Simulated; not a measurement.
# ScGaN: the cost of one run

Program: an electronic-structure code. Level of theory: DFT PBEsol, scalar-relativistic, plane waves, PAW. These are calculated values, not measurements.

The COD entry's cell or inner coordinates are ideal or old and differ from later refinements, so a difference from it is no clean test against experiment.

5 further runs of the same task are left out: 1 that didn't finish, 4 set aside as unsound or not needed.

## 1. The starting structure

It takes space group P6_3mc (No. 186, hexagonal). Conventional cell: a = 3.183 Å, b = 3.183 Å, c = 5.185 Å, α = 90.00°, β = 90.00°, γ = 120.00°. Around Ga (site symmetry 3m) lie 4 N at 1.95 Å. N (site symmetry 3m) has 4 Ga at 1.95 Å as nearest neighbours.

Coordinates:

```
CELL_PARAMETERS angstrom
3.18258 0.00000 0.00000
-1.59129 2.75619 0.00000
0.00000 0.00000 5.18543
ATOMIC_POSITIONS crystal
Ga 0.33333 0.66667 0.99919
Ga 0.66667 0.33333 0.49919
N 0.33333 0.66667 0.37581
N 0.66667 0.33333 0.87581
```

It is the result of an earlier relaxation at this level (volume 11.37 Å³/atom; gap on the mesh: 1.88 eV).

## 2. The interface cell

4 atoms of Sc (001) lie on 8 atoms of GaN (001), with vacuum above and below. The planes that meet are Ga and Sc. The film is shifted by (0.5, 0.5) of the plane's vectors.

The stack as built. Layers, bottom to top:

```
plane  atoms per cell  height over the lowest (Å)
    1               N                        0.00
    2              Ga                        0.64
    3               N                        2.59
    4              Ga                        3.23
    5               N                        5.19
    6              Ga                        5.83
    7               N                        7.78
    8              Ga                        8.42
    9              Sc                       10.94
   10              Sc                       13.52
   11              Sc                       16.11
   12              Sc                       18.69
```

## 3. The interface relaxed

File input.yaml:

```yaml
crystal:
  lattice:
    - [3.1825784893, 0.0, 0.0]
    - [-1.5912892447, 2.7561938213, 0.0]
    - [0.0, 0.0, 33.6895632745]
  atoms:
    - { symbol: "N", position: [0.6666666667, 0.3333333333, 0.2226208734] }
    - { symbol: Ga, position: [0.3333333333, 0.6666666667, 0.2416125254] }
    - { symbol: "N", position: [0.3333333333, 0.6666666667, 0.2995798122] }
    - { symbol: Ga, position: [0.6666666667, 0.3333333333, 0.3185714642] }
    - { symbol: "N", position: [0.6666666667, 0.3333333333, 0.376538751] }
    - { symbol: Ga, position: [0.3333333333, 0.6666666667, 0.395530403] }
    - { symbol: "N", position: [0.3333333333, 0.6666666667, 0.4534976898] }
    - { symbol: Ga, position: [0.6666666667, 0.3333333333, 0.4724893419] }
    - { symbol: Sc, position: [0.1666666667, 0.8333333333, 0.5472899553] }
    - { symbol: Sc, position: [0.8333333333, 0.1666666667, 0.6239863457] }
    - { symbol: Sc, position: [0.1666666667, 0.8333333333, 0.7006827362] }
    - { symbol: Sc, position: [0.8333333333, 0.1666666667, 0.7773791266] }
basis:
  ecutwfc: 420
kpoints:
  mp_grid: { grid: [12, 12, 1] }
hamiltonian:
  xc: pbesol
scf:
  occupations: { method: gaussian, width: 0.1 }
output:
  forces: true
  eigenvalues: true
  populations: true
  write_density: true
  write_potential: true
  elf: true
  volumetric_format: npy
relax:
  adjacent_minimum: "off"
  f_tol: 0.03
  max_steps: 70
efield:
  axis: 3
  dipole_correction: true
  ramp_width: 0.04
```

On the command line:

```sh
$ dft run input.yaml --threads 4 --pin off --max-ram 10240MiB --backend cpu --events-out ev --progress --plain --runs-dir out
```

**Question.** How long does this run take on 4 threads of Intel Xeon Platinum 8259CL at 2.50GHz (Skylake/Cascade Lake), shared host, and how much memory does it need?

About 5.5 min, with a peak of 1.2 GiB.
